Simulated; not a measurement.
# CO on Rh (Rhodium) (100), part 4 of 4

This session takes Rh (Rhodium) and sets out to prepare the clean (100) slab, then compare the adsorption sites of CO.

Earlier steps stand in the parts before.

### 6 CO at the hollow over Rh site

The COD entry's cell or inner coordinates are ideal or old and differ from later refinements, so a difference from it is no clean test against experiment.

File input.yaml:

```yaml
crystal:
  lattice:
    - [2.7248401399, 0.0, 0.0]
    - [0.0, 2.7248401399, 0.0]
    - [0.0, 0.0, 25.9302588217]
  atoms:
    - { symbol: Rh, position: [0.5, 0.5, 0.3278023585] }
    - { symbol: Rh, position: [0.0, 0.0, 0.4021075536] }
    - { symbol: Rh, position: [0.5, 0.5, 0.4765112626] }
    - { symbol: Rh, position: [0.0, 0.0, 0.5479619904] }
    - { symbol: C, position: [0.5, 0.5, 0.5919260714] }
    - { symbol: O, position: [0.5, 0.5, 0.6362758023] }
basis:
  ecutwfc: 420
kpoints:
  mp_grid: { grid: [11, 11, 1] }
hamiltonian:
  xc: rpbe
scf:
  occupations: { method: gaussian, width: 0.1 }
output:
  forces: true
  eigenvalues: true
relax:
  adjacent_minimum: "off"
  f_tol: 0.03
  max_steps: 70
  constraints: [{ sites: [0, 1] }]
efield:
  axis: 3
  dipole_correction: true
```

Run with:

```bash
$ dft run input.yaml --threads 1 --pin off --max-ram 2560MiB --backend cpu --events-out ev --progress --plain --runs-dir out
```

The log of the run:

```text
Warning: RAYON_NUM_THREADS=1 ignored (pool sized by the plan → 1); use --threads N
Engine: dft, x86_64-unknown-linux-gnu
Pseudopotentials: kind: paw
Pseudopotential: Rh, paw, valence charge 17, recommended cutoff 420 eV (normal), Rh.paw
Pseudopotential: C, paw, valence charge 4, recommended cutoff 420 eV (normal), C.paw
Pseudopotential: O, paw, valence charge 6, recommended cutoff 420 eV (normal), O.paw
Functional definition: RPBE
  parameter kappa = 0.804
  parameter beta = 0.06672455060314922
  exchange = rpbe_x(kappa = kappa, mu = beta*pi^2/3)
  correlation = pbe_c(beta = beta)
Crystal: 6 atoms, lattice volume = 192.526 Å³
Basis set: ecut = 420 eV, 3843 PW (Γ), exchange–correlation on 40×40×360 points (8 copies of the dense FFT grid, shifted against one another)
Bands: 47, of which v1, the nominal top of the filled ones, is band 39 counted from 1 (38 counted from 0)
Symmetry: 8 space group operations
Space group: P4mm (ITA 99), of the structure as read, at distance tolerance 5.8e-5 Å
k-points: 21 of 121
Non-local potential: Rh, projectors of the file, l = 0: 3, l = 1: 2, l = 2: 2, l = 3: 1
Non-local potential: C, projectors of the file, l = 0: 2, l = 1: 2, l = 2: 1
Non-local potential: O, projectors of the file, l = 0: 2, l = 1: 2, l = 2: 1
PAW form: soft (Blöchl's): semilocal exchange-correlation on the pseudo side does not see the compensation charge
PAW frozen core: Rh, regenerated for the run's functional, and the local potential with it (the file was generated under x = pbe(κ = 0.804, μ = 0.2195149727645171), c = pbe(β = 0.06672455060314922))
PAW frozen core: C, regenerated for the run's functional, and the local potential with it (the file was generated under x = pbe(κ = 0.804, μ = 0.2195149727645171), c = pbe(β = 0.06672455060314922))
PAW frozen core: O, regenerated for the run's functional, and the local potential with it (the file was generated under x = pbe(κ = 0.804, μ = 0.2195149727645171), c = pbe(β = 0.06672455060314922))
PAW one-centre angular grid: Rh, 590 points (default); XC on 64 Gauss nodes
PAW one-centre angular grid: C, 110 points (default); XC on 64 Gauss nodes
PAW one-centre angular grid: O, 110 points (default); XC on 64 Gauss nodes
Initial density: superposition of atomic densities (neutral atoms: chi_scale 0, normalization atom), corrected by the library's trained network
Initial wavefunctions: pseudopotential atomic-orbital guess
Functional: x = rpbe, c = pbe(β = 0.06672455060314922)
SCF iter   1: F=—  HF=-26460.596103 eV  |F-HF|=—  |Δ(HF+E_count)|=         —  Δρ=3.67e-2  dr2=3.63e1  ethr=1.77e-3  p=-0.036 e·Å  D=-3.37e-2 V/Å  ΔV_dip=0.87 eV  dr2_dipole=1.25e1  V_vac-E_F(+/−)=5.87/4.99 eV  ⟨swp⟩=8.7  Hψ=4462  notcnv=0
efield: sawtooth ramp at fractional position 0.9320 (placed from the atoms, in the widest stretch of the axis that holds none; the zero of the levels goes with the place), width 0.1000; the density the first Hamiltonian is built on has a dipole p = -0.036 e·Å; the dipole correction subtracts the counter field D = -3.37e-2 V/Å, which shifts the + side's vacuum level by +0.87 eV against the − side's; the planar-averaged density in the ramp window peaks in size at 2.8e-5 e/Å³
preconditioner: auto → LDOS  [metal: Δε(μ)=0.035 eV  Ē_g=7.282 eV  σ=0.100 eV  W_gap=0.19  n_scr=30 (ndim 8)  ℏωp=18.2 eV  f_vac=0.587  D(μ)=4.65/eV (n_scr^D=16)  β→1.0]
SCF iter   2: F=—  HF=-26460.708449 eV  |F-HF|=—  |Δ(HF+E_count)|=   1.12e-1  Δρ=5.25e-2  dr2=5.58e1  ethr=1.77e-3  p=-0.113 e·Å  D=-1.06e-1 V/Å  ΔV_dip=2.76 eV  dr2_dipole=1.80e1  V_vac-E_F(+/−)=7.45/4.69 eV  ⟨swp⟩=3.0  Hψ=1801  notcnv=0  defer=33
SCF iter   3: F=—  HF=-26460.162001 eV  |F-HF|=—  |Δ(HF+E_count)|=   5.46e-1  Δρ=2.04e-2  dr2=7.28e0  ethr=1.77e-3  p=-0.092 e·Å  D=-8.68e-2 V/Å  ΔV_dip=2.25 eV  dr2_dipole=2.28e0  V_vac-E_F(+/−)=6.99/4.74 eV  ⟨swp⟩=2.0  Hψ=1276  notcnv=0  defer=26
SCF iter   4: F=—  HF=-26460.080511 eV  |F-HF|=—  |Δ(HF+E_count)|=   8.15e-2  Δρ=2.70e-3  dr2=5.03e-2  ethr=1.77e-3  p=-0.080 e·Å  D=-7.50e-2 V/Å  ΔV_dip=1.95 eV  dr2_dipole=6.05e-3  V_vac-E_F(+/−)=6.80/4.85 eV  ⟨swp⟩=2.0  Hψ=1115  notcnv=0  defer=26
SCF iter   5: F=—  HF=-26460.078393 eV  |F-HF|=—  |Δ(HF+E_count)|=   2.12e-3  Δρ=1.11e-3  dr2=6.39e-3  ethr=6.45e-5  p=-0.080 e·Å  D=-7.56e-2 V/Å  ΔV_dip=1.96 eV  dr2_dipole=4.57e-4  V_vac-E_F(+/−)=6.81/4.85 eV  ⟨swp⟩=2.0  Hψ=1631  notcnv=0  defer=27
SCF iter   6: F=—  HF=-26460.078721 eV  |F-HF|=—  |Δ(HF+E_count)|=   3.28e-4  Δρ=4.85e-4  dr2=9.14e-4  ethr=8.19e-6  p=-0.080 e·Å  D=-7.48e-2 V/Å  ΔV_dip=1.94 eV  dr2_dipole=2.78e-5  V_vac-E_F(+/−)=6.79/4.85 eV  ⟨swp⟩=1.3  Hψ=973  notcnv=0  defer=27
SCF iter   7: F=—  HF=-26460.078803 eV  |F-HF|=—  |Δ(HF+E_count)|=   8.13e-5  Δρ=1.76e-4  dr2=7.72e-5  ethr=1.17e-6  p=-0.080 e·Å  D=-7.50e-2 V/Å  ΔV_dip=1.94 eV  dr2_dipole=8.01e-6  V_vac-E_F(+/−)=6.79/4.85 eV  ⟨swp⟩=2.2  Hψ=1319  notcnv=0  defer=27
SCF iter   8: F=—  HF=-26460.078844 eV  |F-HF|=—  |Δ(HF+E_count)|=   4.16e-5  Δρ=1.06e-4  dr2=4.19e-5  ethr=2.88e-8  p=-0.080 e·Å  D=-7.51e-2 V/Å  ΔV_dip=1.95 eV  dr2_dipole=5.63e-6  V_vac-E_F(+/−)=6.80/4.85 eV  ⟨swp⟩=14.4  Hψ=5132  notcnv=0
SCF iter   9: F=-26460.078844 eV  HF=-26460.078844 eV  |F-HF|=2.90e-7  |Δ(HF+E_count)|=   1.96e-7  Δρ=3.44e-5  dr2=3.91e-6  ethr=2.88e-8  p=-0.080 e·Å  D=-7.51e-2 V/Å  ΔV_dip=1.95 eV  dr2_dipole=6.73e-8  V_vac-E_F(+/−)=6.80/4.85 eV  ⟨swp⟩=6.1  Hψ=4431  notcnv=0
SCF 1 converged in 9 iterations: F = -26460.078844 eV  dr2 = 3.91e-6
relax step   1: F+E_penalty+E_count = -26460.07884409 eV  Δ(F+E_penalty+E_count) = +0.000e0 eV  max|allowed force component| = 3.325e0 eV/Å  Δτ_max = 0.0000 Å  (9 SCF iters, dr2 threshold 2.25e-5 eV, accepted)
Initial density: handed on by an earlier stage of this run
Initial wavefunctions: those handed on with the density
iter 1 solved again at ethr=6.94e-4 eV; its pass at ethr=3.10e-3 eV (dr2=5.41e-1 eV) is discarded
SCF iter   1: F=—  HF=-26460.351165 eV  |F-HF|=—  |Δ(HF+E_count)|=         —  Δρ=2.22e-2  dr2=5.46e-1  ethr=6.94e-4  p=-0.080 e·Å  D=-7.51e-2 V/Å  ΔV_dip=1.95 eV  dr2_dipole=1.39e-2  V_vac-E_F(+/−)=6.79/4.84 eV  ⟨swp⟩=1.6  Hψ=4256  notcnv=0  defer=12
efield: sawtooth ramp at fractional position 0.9320 (handed on by an earlier solve), width 0.1000; the density the first Hamiltonian is built on has a dipole p = -0.080 e·Å; the dipole correction subtracts the counter field D = -7.51e-2 V/Å, which shifts the + side's vacuum level by +1.95 eV against the − side's; the planar-averaged density in the ramp window peaks in size at 3.2e-6 e/Å³
preconditioner: auto → LDOS  [metal: Δε(μ)=0.055 eV  Ē_g=7.039 eV  σ=0.100 eV  W_gap=0.30  n_scr=30 (ndim 8)  ℏωp=18.2 eV  f_vac=0.580  D(μ)=4.54/eV (n_scr^D=16)  β→1.0]
SCF iter   2: F=—  HF=-26460.384413 eV  |F-HF|=—  |Δ(HF+E_count)|=   3.32e-2  Δρ=1.41e-2  dr2=5.14e-1  ethr=6.94e-4  p=-0.116 e·Å  D=-1.09e-1 V/Å  ΔV_dip=2.82 eV  dr2_dipole=1.07e-6  V_vac-E_F(+/−)=7.58/4.76 eV  ⟨swp⟩=3.0  Hψ=1869  notcnv=0  defer=12
SCF iter   3: F=—  HF=-26460.300835 eV  |F-HF|=—  |Δ(HF+E_count)|=   8.36e-2  Δρ=4.21e-3  dr2=3.61e-2  ethr=6.58e-4  p=-0.096 e·Å  D=-8.98e-2 V/Å  ΔV_dip=2.33 eV  dr2_dipole=5.28e-4  V_vac-E_F(+/−)=7.12/4.79 eV  ⟨swp⟩=2.4  Hψ=1786  notcnv=0  defer=27
SCF iter   4: F=—  HF=-26460.294403 eV  |F-HF|=—  |Δ(HF+E_count)|=   6.43e-3  Δρ=7.93e-4  dr2=2.76e-3  ethr=4.63e-5  p=-0.095 e·Å  D=-8.94e-2 V/Å  ΔV_dip=2.32 eV  dr2_dipole=7.25e-5  V_vac-E_F(+/−)=7.10/4.79 eV  ⟨swp⟩=2.5  Hψ=1570  notcnv=0  defer=27
SCF iter   5: F=—  HF=-26460.294324 eV  |F-HF|=—  |Δ(HF+E_count)|=   7.91e-5  Δρ=1.91e-4  dr2=1.90e-4  ethr=3.54e-6  p=-0.096 e·Å  D=-9.05e-2 V/Å  ΔV_dip=2.35 eV  dr2_dipole=2.85e-5  V_vac-E_F(+/−)=7.13/4.78 eV  ⟨swp⟩=2.1  Hψ=1379  notcnv=0  defer=27
SCF iter   6: F=-26460.294360 eV  HF=-26460.294352 eV  |F-HF|=7.38e-6  |Δ(HF+E_count)|=   2.85e-5  Δρ=6.76e-5  dr2=7.61e-6  ethr=1.28e-7  p=-0.096 e·Å  D=-9.05e-2 V/Å  ΔV_dip=2.35 eV  dr2_dipole=1.43e-7  V_vac-E_F(+/−)=7.13/4.78 eV  ⟨swp⟩=11.9  Hψ=4988  notcnv=0
SCF 2 converged in 6 iterations: F = -26460.294360 eV  dr2 = 7.61e-6
relax step   2: F+E_penalty+E_count = -26460.29435961 eV  Δ(F+E_penalty+E_count) = -2.155e-1 eV  max|allowed force component| = 6.415e-1 eV/Å  Δτ_max = 0.1948 Å  (6 SCF iters, dr2 threshold 1.00e-4 eV, accepted)
SCF iter   1: F=—  HF=-26460.314637 eV  |F-HF|=—  |Δ(HF+E_count)|=         —  Δρ=4.23e-3  dr2=3.23e-2  ethr=2.36e-4  p=-0.096 e·Å  D=-9.05e-2 V/Å  ΔV_dip=2.35 eV  dr2_dipole=4.86e-3  V_vac-E_F(+/−)=7.13/4.79 eV  ⟨swp⟩=4.2  Hψ=2211  notcnv=0  defer=27
efield: sawtooth ramp at fractional position 0.9320 (handed on by an earlier solve), width 0.1000; the density the first Hamiltonian is built on has a dipole p = -0.096 e·Å; the dipole correction subtracts the counter field D = -9.05e-2 V/Å, which shifts the + side's vacuum level by +2.35 eV against the − side's; the planar-averaged density in the ramp window peaks in size at 1.2e-5 e/Å³
preconditioner: auto → LDOS  [metal: Δε(μ)=0.052 eV  Ē_g=6.981 eV  σ=0.100 eV  W_gap=0.28  n_scr=30 (ndim 8)  ℏωp=18.2 eV  f_vac=0.581  D(μ)=5.20/eV (n_scr^D=18)  β→1.0]
SCF iter   2: F=—  HF=-26460.313614 eV  |F-HF|=—  |Δ(HF+E_count)|=   1.02e-3  Δρ=1.87e-3  dr2=5.71e-3  ethr=4.14e-5  p=-0.097 e·Å  D=-9.11e-2 V/Å  ΔV_dip=2.36 eV  dr2_dipole=1.69e-4  V_vac-E_F(+/−)=7.17/4.81 eV  ⟨swp⟩=2.2  Hψ=1789  notcnv=0  defer=28
SCF iter   3: F=—  HF=-26460.312430 eV  |F-HF|=—  |Δ(HF+E_count)|=   1.18e-3  Δρ=5.55e-4  dr2=9.50e-4  ethr=7.32e-6  p=-0.097 e·Å  D=-9.07e-2 V/Å  ΔV_dip=2.35 eV  dr2_dipole=1.39e-4  V_vac-E_F(+/−)=7.15/4.80 eV  ⟨swp⟩=2.1  Hψ=1631  notcnv=0  defer=28
SCF iter   4: F=—  HF=-26460.312308 eV  |F-HF|=—  |Δ(HF+E_count)|=   1.22e-4  Δρ=1.66e-4  dr2=1.00e-4  ethr=1.22e-6  p=-0.096 e·Å  D=-9.06e-2 V/Å  ΔV_dip=2.35 eV  dr2_dipole=5.75e-6  V_vac-E_F(+/−)=7.15/4.80 eV  ⟨swp⟩=3.4  Hψ=1946  notcnv=0  defer=28
SCF iter   5: F=-26460.312303 eV  HF=-26460.312307 eV  |F-HF|=3.87e-6  |Δ(HF+E_count)|=   1.42e-6  Δρ=5.18e-5  dr2=1.18e-5  ethr=3.30e-8  p=-0.096 e·Å  D=-9.06e-2 V/Å  ΔV_dip=2.35 eV  dr2_dipole=1.49e-6  V_vac-E_F(+/−)=7.15/4.80 eV  ⟨swp⟩=13.5  Hψ=4693  notcnv=0
SCF 3 converged in 5 iterations: F = -26460.312303 eV  dr2 = 1.18e-5
relax step   3: F+E_penalty+E_count = -26460.31230311 eV  Δ(F+E_penalty+E_count) = -1.794e-2 eV  max|allowed force component| = 3.248e-1 eV/Å  Δτ_max = 0.0498 Å  (5 SCF iters, dr2 threshold 2.57e-5 eV, accepted)
[... 8 lines left out ...]
relax step   4: F+E_penalty+E_count = -26460.31408784 eV  Δ(F+E_penalty+E_count) = -1.785e-3 eV  max|allowed force component| = 1.555e-1 eV/Å  Δτ_max = 0.0142 Å  (5 SCF iters, dr2 threshold 6.59e-6 eV, accepted)
[... 7 lines left out ...]
relax step   5: F+E_penalty+E_count = -26460.31428355 eV  Δ(F+E_penalty+E_count) = -1.957e-4 eV  max|allowed force component| = 1.474e-1 eV/Å  Δτ_max = 0.0047 Å  (4 SCF iters, dr2 threshold 5.54e-6 eV, accepted)
[... 6 lines left out ...]
relax step   6: F+E_penalty+E_count = -26460.31441742 eV  Δ(F+E_penalty+E_count) = -1.339e-4 eV  max|allowed force component| = 3.219e-3 eV/Å  Δτ_max = 0.0018 Å  (3 SCF iters, dr2 threshold 4.98e-6 eV, accepted)
iter 1 solved again at ethr=4.86e-9 eV; its pass at ethr=3.10e-3 eV (dr2=3.79e-6 eV) is discarded
SCF iter   1: F=—  HF=-26460.314646 eV  |F-HF|=—  |Δ(HF+E_count)|=         —  Δρ=2.60e-5  dr2=3.83e-6  ethr=4.86e-9  p=-0.098 e·Å  D=-9.22e-2 V/Å  ΔV_dip=2.39 eV  dr2_dipole=1.45e-7  V_vac-E_F(+/−)=7.20/4.81 eV  ⟨swp⟩=1.8  Hψ=2508  notcnv=0
efield: sawtooth ramp at fractional position 0.9320 (handed on by an earlier solve), width 0.1000; the density the first Hamiltonian is built on has a dipole p = -0.098 e·Å; the dipole correction subtracts the counter field D = -9.22e-2 V/Å, which shifts the + side's vacuum level by +2.39 eV against the − side's; the planar-averaged density in the ramp window peaks in size at 1.2e-5 e/Å³
SCF iter   2: F=—  HF=-26460.314421 eV  |F-HF|=—  |Δ(HF+E_count)|=   2.25e-4  Δρ=3.42e-5  dr2=6.56e-6  ethr=4.86e-9  p=-0.098 e·Å  D=-9.22e-2 V/Å  ΔV_dip=2.39 eV  dr2_dipole=3.08e-7  V_vac-E_F(+/−)=7.20/4.81 eV  ⟨swp⟩=3.0  Hψ=1547  notcnv=0
SCF iter   3: F=-26460.314421 eV  HF=-26460.314421 eV  |F-HF|=4.26e-8  |Δ(HF+E_count)|=   4.88e-8  Δρ=4.01e-6  dr2=5.43e-8  ethr=1.28e-10  p=-0.098 e·Å  D=-9.22e-2 V/Å  ΔV_dip=2.39 eV  dr2_dipole=6.93e-9  V_vac-E_F(+/−)=7.20/4.81 eV  ⟨swp⟩=6.4  Hψ=5272  notcnv=0
SCF 7 converged in 3 iterations: F = -26460.314421 eV  dr2 = 5.43e-8
relax step   7: F+E_penalty+E_count = -26460.31442077 eV  Δ(F+E_penalty+E_count) = -3.353e-6 eV  max|allowed force component| = 2.191e-3 eV/Å  Δτ_max = 0.0000 Å  (3 SCF iters, accepted)
SCF converged after 3 iterations
Free energy (F): -26460.314421 eV
Harris-Foulkes:  -26460.314421 eV  (|F-HF|=4.26e-8)
Internal energy: -26460.288262 eV  (E = F + TS)
E sigma→0 (E₀):  -26460.301341 eV
Entropy (-TS):   -0.026159 eV (-4.360 meV/atom)
Fermi energy:    3.202707 eV
Dipole field:    D = -0.092296 V/Å  (p = -0.098200 e·Å, saw-weighted, corrected)
Work function:   Φ+ = 7.1992 eV   Φ− = 4.8059 eV
Levels:          The Fermi level and band energies are counted from a zero that moves with the ramp; work functions are not
--- Per-component energies (eV) ---
  E_band       = -1684.441115
  E_kinetic    = 2550.850055
  E_local      = -142199.950862  (includes V_loc(G=0)·N_el)
  E_nonlocal   = 1493.369704
  E_hartree    = 69430.457187
  E_xc         = -1005.564445
  E_vxc        = -1260.567914  (∫ρ·V_xc dr)
  E_paw        = -14638.205567  (= ΣΔE_a)
  E_vpaw       = -1125.639813  (= ΣTr[D̂ρ^β])
  E_aug_tail   = 0.005977  (compensation charges beyond the density's cutoff)
  E_efield     = 0.004532  (sawtooth field / dipole correction)
  E_vefield    = -3.447754  (∫n·V_field dr)
  E_ewald      = 57909.197316
  E_core_change = -0.452159  (= ΣΔE_core)
  E_smearing   = -0.026159  (= −TS)
  E_closure    = 0.000000  (closes the sum)
  Σ components = -26460.314421   (vs F -26460.314421, Δ=0.00e0)
--- Forces (eV/Å), atoms counted from 1 ---
  atom   1  Rh     0.00000000     0.00000000     0.49273633
  atom   2  Rh     0.00000000     0.00000000    -0.49222761
  atom   3  Rh    -0.00000000     0.00000000     0.00071697
  atom   4  Rh     0.00000000     0.00000000     0.00004958
  atom   5  C      0.00000000     0.00000000     0.00091889
  atom   6  O      0.00000000     0.00000000    -0.00219125
  max |Σ_I F_I| component: 2.90e-6 eV/Å
--- Band table (eV; the first three rows and the last of 21) ---
  k-point 0: bands = ["-75.6507", "-75.3951", "-75.3244", "-74.8617", "-43.6254", "-43.3699", "-43.3699", "-43.2580", "-43.1815", "-43.1815", "-43.0657", "-43.0657", "-42.9984", "-42.6430", "-42.6225", "-42.6225", "-19.5326", "-7.7154", "-3.8226", "-3.4409", "-2.4527", "-2.1574", "-1.7114", "-1.5226", "-1.2691", "-1.2691", "-0.6857", "0.1118", "0.6837", "0.6837", "0.7739", "1.2359", "1.7503", "1.7503", "2.0012", "2.3819", "2.6595", "2.6595", "2.7069", "2.9504", "3.3047", "3.7273", "3.7336", "3.7336", "5.2915", "7.9757", "7.9757"]
  k-point 1: bands = ["-75.6476", "-75.3926", "-75.3222", "-74.8592", "-43.6201", "-43.4087", "-43.3659", "-43.2530", "-43.2060", "-43.1784", "-43.0929", "-43.0654", "-42.9943", "-42.6496", "-42.6398", "-42.6207", "-19.5004", "-7.5995", "-3.7213", "-3.3023", "-2.3203", "-2.0380", "-1.6987", "-1.5752", "-1.2494", "-1.2259", "-0.5845", "0.1990", "0.5007", "0.5510", "0.7122", "1.3100", "1.6521", "1.7751", "2.0208", "2.2963", "2.3133", "2.3841", "2.8379", "3.0182", "3.1564", "3.6022", "3.8265", "3.8538", "6.0655", "7.6266", "8.1052"]
  k-point 2: bands = ["-75.6394", "-75.3860", "-75.3162", "-74.8527", "-43.6090", "-43.4955", "-43.3549", "-43.2983", "-43.2359", "-43.1700", "-43.1493", "-43.0647", "-42.9899", "-42.7179", "-42.6349", "-42.6156", "-19.4124", "-7.2828", "-3.5608", "-2.8832", "-2.3430", "-2.0600", "-1.4601", "-1.4022", "-1.2067", "-0.9796", "-0.2544", "0.1528", "0.3125", "0.5365", "0.7752", "1.0129", "1.3684", "1.7548", "1.9179", "2.0204", "2.0992", "2.3231", "2.6970", "2.9065", "2.9926", "3.4814", "3.8495", "4.8285", "6.7158", "7.4332", "8.3883"]
  k-point 20: bands = ["-75.5818", "-75.3339", "-75.2649", "-74.8007", "-43.6936", "-43.6932", "-43.4987", "-43.4950", "-43.4504", "-43.3329", "-43.3293", "-43.2291", "-42.9699", "-42.9113", "-42.9112", "-42.6051", "-18.7415", "-6.0878", "-4.0247", "-4.0185", "-2.9500", "-2.2188", "-2.1274", "-1.8460", "-1.8396", "-1.0224", "-0.4070", "-0.3677", "0.8309", "0.9085", "2.2409", "2.2570", "2.5782", "2.6131", "3.1887", "3.2508", "3.7099", "3.8788", "4.0455", "4.4412", "4.7287", "5.2539", "5.6539", "7.9880", "8.7854", "10.8117", "11.8245"]
--- Relaxed structure (7 steps of the walk, 7 accepted, 0 SCFs on fresh bases) ---
  F+E_penalty+E_count = -26460.31442077 eV   max|allowed force component| = 2.191e-3 eV/Å
  atoms:
    - { symbol: Rh, position: [0.5, 0.5, 0.32780235849999995] }
    - { symbol: Rh, position: [0.0, 0.0, 0.40210755359999995] }
    - { symbol: Rh, position: [0.5, 0.5, 0.4741460640750373] }
    - { symbol: Rh, position: [-1.4136094930383082e-34, 0.0, 0.5544814024124228] }
    - { symbol: C, position: [0.5, 0.5, 0.5985720898682808] }
    - { symbol: O, position: [0.5, 0.5, 0.6442056958783625] }
```

Run time: 97 s. Hardware: 1 thread of Intel Xeon Platinum 8375C at 2.90GHz (Ice Lake), shared host; peak memory 0.52 GiB.

The steps of the relaxation:

```
step  energy from step 1 (eV/cell)  largest force component (eV/Å)
   1                        0.0000                          3.3255
   2                       -0.2155                          0.6415
   3                       -0.2335                          0.3248
   4                       -0.2352                          0.1555
   5                       -0.2354                          0.1474
   6                       -0.2356                          0.0032
   7                       -0.2356                          0.0022
```

Step 1 is the start.

From the log: work function 7.20 eV (top face), 4.81 eV (bottom face); dipole along +c -0.098 e·Å per cell.

Plane-averaged electrostatic potential energy of an electron across the slab, counted from the Fermi level:

(z (Å), V (eV)): (2.59, 4.81), (2.88, 4.81), (3.46, 4.81), (3.75, 4.81), (4.32, 4.80), (4.61, 4.80), (4.90, 4.80), (5.47, 4.78), (5.76, 4.76), (6.34, 4.62), (6.63, 4.42), (6.91, 4.00), (7.49, 1.12), (7.78, -4.49), (8.36, -20.23), (8.64, -20.26), (9.22, -5.58), (9.51, -2.68), (9.80, -8.29), (10.37, -21.42), (10.66, -19.40), (11.24, -4.58), (11.52, -5.20), (11.81, -12.94), (12.39, -20.98), (12.68, -15.59), (13.25, -1.35), (13.54, -2.82), (13.83, -10.65), (14.41, -22.05), (14.69, -18.75), (15.27, -10.55), (15.56, -10.13), (15.85, -5.40), (16.42, -3.10), (16.71, -3.79), (17.29, 4.06), (17.57, 6.44), (18.15, 7.13), (18.44, 7.18), (18.73, 7.19), (19.30, 7.20), (19.59, 7.20), (20.17, 7.20), (20.46, 7.20), (20.74, 7.20), (21.32, 7.20), (21.61, 7.20), (22.18, 7.20), (22.47, 7.20)

### 7 CO: energies by site

No run of the free adsorbate is at hand at this level, so energies count from the lowest end. Places are fractions of a and b; there is one adsorbate per 7.4 Å². Heights count from the highest slab atom, and bonded means within 1.25 times the sum of covalent radii.

```tsv
start	ends at	energy over the lowest (eV)	height (Å)	shortest contact (Å)	Δφ, top (eV)	Δ dipole (e·Å)	in one piece
top (Rh) at (0.00, 0.00)	(0.00, 0.00), 1 bonded	0.21	1.85	C–Rh 1.84	+1.37	-0.059	yes
bridge (Rh-Rh) at (0.00, 0.50)	(0.00, 0.50), 2 bonded	0.00	1.51	C–Rh 2.04	+2.11	-0.090	yes
hollow over Rh at (0.50, 0.50)	(0.50, 0.50), 4 bonded	0.49	1.14	C–Rh 2.24	+2.29	-0.098	yes
```

### 8 Summary of results

The summary covers parts 1 to 4.

| quantity | value |
| --- | --- |
| clean slab: work function | 4.91 eV |
| CO: lowest end | from the bridge (Rh-Rh) start, 2 bonded, 1.51 Å high |

**Reading.** It raises the work function by 2.11 eV, as a dipole layer with its negative end outwards does. A start on a symmetric site keeps its symmetry, so an end may be a saddle point and not a minimum. The final runs have no spin polarisation, so no magnetic state was tried and one may lie lower.
